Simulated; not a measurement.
# VOs (P-6m2): single point with PBE

Aim: the single point of VOs with PBE.

Everything below comes from runs of the program. Logs are shortened: lines on timing, memory, paths and dates and some standing lists are left out, and cuts for length are marked.

## (1) The structure

It takes space group P-6m2 (No. 187, hexagonal). Conventional cell: a = 2.763 Å, b = 2.763 Å, c = 4.258 Å, α = 90.00°, β = 90.00°, γ = 120.00°. Os (site symmetry -6m2) is surrounded by 6 V at 2.66 Å and 6 Os at 2.76 Å. V (site symmetry -6m2) has 6 Os at 2.66 Å and 6 V at 2.76 Å as nearest neighbours.

The cell comes from a database or a generator and needn't be the stable form of this composition.

## (2) Single point, PBE, collinear spin, ferromagnetic start

input.yaml

```yaml
crystal:
  lattice:
    - [2.763412006, 0.0, 0.0]
    - [-1.381706003, 2.3931849983, 0.0]
    - [0.0, 0.0, 4.258021]
  atoms:
    - { symbol: Os, position: [0.0, 0.0, 0.5], spin: 2.5 }
    - { symbol: V, position: [0.6666666667, 0.3333333333, 0.0], spin: 3.5 }
hamiltonian:
  xc: pbe
  pseudopotentials: { kind: paw }
magnetization:
  spin_polarized: true
kpoints:
  mp_grid: { grid: [11, 11, 6] }
scf:
  occupations: { method: fermi_dirac, width: 0.05 }
output:
  forces: true
  stress: true
  eigenvalues: true
  write_density: true
  write_potential: true
  elf: true
  volumetric_format: npy
```

Potentials or basis: built-in PAW.

Launch:

```
$ dft run input.yaml --threads 2 --pin off --max-ram 5120MiB --backend cpu --events-out ev --progress --plain --runs-dir out
```

Standard output:

```text
Warning: where an SCF of this run starts from atoms to list the orders of its open shells, V (site 1, from 0) starts with 3.00 μB on its 3d shell, in the place of the 3.50 μB that the deck gives it: its open shells can hold no more by Hund's first rule. To start from spheres of the given moment, type scf.initial_density.shell_occupations: []
Warning: RAYON_NUM_THREADS=2 ignored (pool sized by the plan → 2); use --threads N
Engine: dft, x86_64-unknown-linux-gnu
Pseudopotentials: kind: paw
Pseudopotential: Os, paw, valence charge 16, recommended cutoff 420 eV (normal), Os.paw
Pseudopotential: V, paw, valence charge 13, recommended cutoff 420 eV (normal), V.paw
Functional definition: PBE
  parameter kappa = 0.804
  parameter beta = 0.06672455060314922
  exchange = pbe_x(kappa = kappa, mu = beta*pi^2/3)
  correlation = pbe_c(beta = beta)
Crystal: 2 atoms, lattice volume = 28.160 Å³
Basis set: ecut = 420 eV, 561 PW (Γ), exchange–correlation on 40×40×60 points (8 copies of the dense FFT grid, shifted against one another)
Bands: 22, of which v1, the nominal top of the filled ones, is band 15 counted from 1 (14 counted from 0)
Symmetry: 12 space group operations
Space group: P-6m2 (ITA 187), of the structure as read, at distance tolerance 3.0e-5 Å
Magnetic group: BNS 187.209 (UNI 1439), of the structure as read, at distance tolerance 3.0e-5 Å
k-points: 64 of 726 (time reversal used)
Non-local potential: Os, projectors of the file, l = 0: 3, l = 1: 2, l = 2: 2, l = 3: 1
Non-local potential: V, projectors of the file, l = 0: 3, l = 1: 2, l = 2: 3, l = 3: 1
PAW form: soft (Blöchl's): semilocal exchange-correlation on the pseudo side does not see the compensation charge
PAW one-centre angular grid: Os, 590 points (default); XC on 64 Gauss nodes
PAW one-centre angular grid: V, 590 points (default); XC on 64 Gauss nodes
Initial density: superposition of atomic densities (chi_scale 0.1, normalization cell)
Starting moments: Σ|m| = 6 μB on 2 of 2 sites
Initial wavefunctions: pseudopotential atomic-orbital guess
Functional: x = pbe(κ = 0.804, μ = 0.2195149727645171), c = pbe(β = 0.06672455060314922)
SCF iter   1: F=—  HF=-14298.630845 eV  |F-HF|=—  |Δ(HF+E_count)|=         —  Δρ=1.67e-1 (↑1.67e-1 ↓1.06e-1)  dr2=1.82e0  dr2_m=4.59e0  M=1.333 μB ∫|m|=1.333 μB  β_m=0.30  ethr=3.10e-3  ⟨swp⟩=4.6  Hψ=10485  notcnv=0
Mixer restart at iter 1: flushing history
preconditioner: auto → none  [metal: Δε(μ)=0.002 eV  Ē_g=8.330 eV  σ=0.050 eV  W_gap=0.01  n_scr=8 (ndim 8)  ℏωp=25.2 eV  f_vac=0.000  D(μ)=2.44/eV (n_scr^D=34)  sad-step TF]
SCF iter   2: F=—  HF=-14297.337910 eV  |F-HF|=—  |Δ(HF+E_count)|=    1.29e0  Δρ=1.11e-1 (↑1.11e-1 ↓7.85e-2)  dr2=7.21e-1  dr2_m=2.23e0  M=1.268 μB ∫|m|=1.268 μB  β_m=0.61  ethr=3.10e-3  ⟨swp⟩=2.0  Hψ=4490  notcnv=0  defer=226
SCF iter   3: F=—  HF=-14296.992393 eV  |F-HF|=—  |Δ(HF+E_count)|=   3.46e-1  Δρ=3.25e-2 (↑3.25e-2 ↓1.76e-2)  dr2=7.67e-1  dr2_m=8.43e-2  M=0.841 μB ∫|m|=0.874 μB  β_m=0.48  ethr=2.49e-3  ⟨swp⟩=2.1  Hψ=4736  notcnv=0  defer=230
SCF iter   4: F=—  HF=-14296.925268 eV  |F-HF|=—  |Δ(HF+E_count)|=   6.71e-2  Δρ=1.11e-2 (↑7.41e-3 ↓1.11e-2)  dr2=7.00e-2  dr2_m=1.42e-2  M=0.866 μB ∫|m|=0.916 μB  β_m=0.47  ethr=2.49e-3  ⟨swp⟩=2.0  Hψ=4498  notcnv=0  defer=214
SCF iter   5: F=—  HF=-14296.951293 eV  |F-HF|=—  |Δ(HF+E_count)|=   2.60e-2  Δρ=3.04e-3 (↑1.41e-3 ↓3.04e-3)  dr2=2.30e-3  dr2_m=1.10e-3  M=0.781 μB ∫|m|=0.844 μB  β_m=0.74  ethr=2.42e-4  ⟨swp⟩=2.1  Hψ=4141  notcnv=0  defer=209
SCF iter   6: F=—  HF=-14296.954647 eV  |F-HF|=—  |Δ(HF+E_count)|=   3.35e-3  Δρ=1.77e-3 (↑1.42e-3 ↓1.77e-3)  dr2=1.87e-4  dr2_m=6.27e-4  M=0.736 μB ∫|m|=0.792 μB  β_m=0.87  ethr=7.94e-6  ⟨swp⟩=2.4  Hψ=4758  notcnv=0  defer=209
SCF iter   7: F=—  HF=-14296.954861 eV  |F-HF|=—  |Δ(HF+E_count)|=   2.14e-4  Δρ=1.33e-3 (↑1.33e-3 ↓4.74e-4)  dr2=7.15e-4  dr2_m=1.02e-4  M=0.699 μB ∫|m|=0.748 μB  β_m=0.90  ethr=6.46e-7  ⟨swp⟩=2.0  Hψ=4978  notcnv=0  defer=209
SCF iter   8: F=—  HF=-14296.954821 eV  |F-HF|=—  |Δ(HF+E_count)|=   4.08e-5  Δρ=3.82e-4 (↑3.82e-4 ↓3.43e-4)  dr2=1.49e-6  dr2_m=3.36e-5  M=0.700 μB ∫|m|=0.747 μB  β_m=0.95  ethr=6.46e-7  ⟨swp⟩=2.0  Hψ=4531  notcnv=0  defer=208
SCF iter   9: F=—  HF=-14296.954830 eV  |F-HF|=—  |Δ(HF+E_count)|=   9.82e-6  Δρ=6.17e-5 (↑6.17e-5 ↓5.50e-5)  dr2=1.22e-6  dr2_m=7.26e-7  M=0.690 μB ∫|m|=0.736 μB  β_m=0.96  ethr=5.12e-9  ⟨swp⟩=2.2  Hψ=4780  notcnv=0  defer=207
SCF iter  10: F=—  HF=-14296.954831 eV  |F-HF|=—  |Δ(HF+E_count)|=   5.03e-7  Δρ=3.33e-5 (↑2.13e-5 ↓3.33e-5)  dr2=5.78e-7  dr2_m=6.75e-8  M=0.689 μB ∫|m|=0.734 μB  β_m=0.94  ethr=4.19e-9  ⟨swp⟩=2.0  Hψ=4583  notcnv=0  defer=207
SCF iter  11: F=—  HF=-14296.954831 eV  |F-HF|=—  |Δ(HF+E_count)|=   5.14e-8  Δρ=8.05e-6 (↑8.05e-6 ↓5.09e-6)  dr2=1.49e-8  dr2_m=7.16e-9  M=0.689 μB ∫|m|=0.734 μB  β_m=0.90  ethr=1.99e-9  ⟨swp⟩=2.0  Hψ=4019  notcnv=0  defer=207
SCF iter  12: F=—  HF=-14296.954831 eV  |F-HF|=—  |Δ(HF+E_count)|=   3.92e-9  Δρ=2.02e-6 (↑1.65e-6 ↓2.02e-6)  dr2=6.90e-10  dr2_m=7.34e-10  M=0.689 μB ∫|m|=0.734 μB  β_m=0.94  ethr=5.12e-11  ⟨swp⟩=2.0  Hψ=4604  notcnv=0  defer=207
SCF iter  13: F=-14296.954831 eV  HF=-14296.954831 eV  |F-HF|=1.36e-8  |Δ(HF+E_count)|=   2.14e-9  Δρ=2.66e-6 (↑2.37e-6 ↓2.66e-6)  dr2=1.44e-8  dr2_m=5.49e-11  M=0.689 μB ∫|m|=0.734 μB  ethr=2.38e-12  ⟨swp⟩=7.8  Hψ=13928  notcnv=0
SCF 1 converged in 13 iterations: F = -14296.954831 eV  dr2 = 1.44e-8
SCF converged after 13 iterations
Magnetization: 0.6888 μB (14.8444 up, 14.1556 down)
Absolute magnetization: 0.7356 μB (∫|ρ↑−ρ↓|, with the PAW one-centre terms)
Spin contamination: 0.0193 ħ² per cell (⟨S²⟩ above its minimum at these occupations)
Per-site moments (μB) at R_I (Å): [(-0.00642619823737606, 1.0974490737266047), (0.5686733003509152, 1.0974490737266047)]
Free energy (F): -14296.954831 eV
Harris-Foulkes:  -14296.954831 eV  (|F-HF|=1.36e-8)
Internal energy: -14296.931043 eV  (E = F + TS)
E sigma→0 (E₀):  -14296.942937 eV
Entropy (-TS):   -0.023788 eV (-11.894 meV/atom)
Fermi energy:    20.683088 eV
--- Per-component energies (eV) ---
  E_band       = -234.818790
  E_kinetic    = 898.155953
  E_local      = -1751.512490  (includes V_loc(G=0)·N_el)
  E_nonlocal   = -47.439942
  E_hartree    = 761.154119
  E_xc         = -397.093217
  E_vxc        = -449.338913  (∫ρ·V_xc dr)
  E_paw        = -10124.389775  (= ΣΔE_a)
  E_vpaw       = -406.991070  (= ΣTr[D̂ρ^β])
  E_aug_tail   = 0.000176  (compensation charges beyond the density's cutoff)
  E_ewald      = -3635.805867
  E_smearing   = -0.023788  (= −TS)
  E_closure    = -0.000000  (closes the sum)
  Σ components = -14296.954831   (vs F -14296.954831, Δ=0.00e0)
--- Forces (eV/Å), atoms counted from 1 ---
  atom   1  Os     0.00000000    -0.00000000    -0.00000000
  atom   2  V     -0.00000000     0.00000000     0.00000000
  max |Σ_I F_I| component: 1.85e-17 eV/Å
--- Stress (GPa, compression-positive) ---
       -0.635029       0.000000      -0.000000
        0.000000      -0.635029       0.000000
       -0.000000       0.000000      -1.331544
  P = ⅓ Tr σ = -0.8672 GPa (-8.672 kbar)
--- Band table (eV; the first three rows and the last of 128) ---
  k-point 0 ↑: bands = ["-65.1359", "-43.6147", "-24.5182", "-24.2972", "-24.2972", "-17.3964", "-17.1946", "-17.1946", "11.6976", "15.2120", "18.6222", "18.6222", "20.1993", "20.5356", "20.5356", "20.7560", "20.7560", "21.7020", "23.1339", "23.1339", "30.3168", "35.1450"]
  k-point 1 ↑: bands = ["-65.1358", "-43.6151", "-24.5107", "-24.2970", "-24.2970", "-17.4108", "-17.1949", "-17.1949", "11.9497", "15.2985", "18.5399", "18.5399", "19.9448", "20.2540", "20.2540", "20.9521", "21.1688", "21.1688", "23.1583", "23.1583", "31.5192", "34.8676"]
  k-point 2 ↑: bands = ["-65.1358", "-43.6159", "-24.4957", "-24.2967", "-24.2967", "-17.4397", "-17.1956", "-17.1956", "12.5550", "15.4894", "18.4189", "18.4189", "18.9108", "19.9147", "19.9147", "20.1526", "21.8802", "21.8802", "23.0472", "23.0472", "33.8653", "34.6619"]
  k-point 63 ↓: bands = ["-65.0846", "-42.9684", "-24.8338", "-24.7023", "-24.4207", "-16.9971", "-16.9022", "-16.8618", "16.5706", "17.0008", "17.5724", "17.7450", "18.3373", "20.0349", "21.2532", "21.6858", "23.2210", "23.6162", "27.6023", "28.6050", "29.3293", "30.9697"]
```

It took 5.2 s on 2 threads of Intel Xeon Platinum 8559C (Emerald Rapids), shared host; peak memory 0.51 GiB.

Results:

```
Free energy            : -14296.9548 eV
Pressure               : -0.9 GPa
Band gap on the k mesh : none (metal or under the smearing width)
Net moment             : 0.69 μB per cell
Absolute moment        : 0.74 μB per cell
Site moments           : Os -0.01; V +0.57 μB
```

Stress tensor (GPa, compression positive):
```
-0.64  0.00  0.00
 0.00 -0.64  0.00
 0.00  0.00 -1.33
```
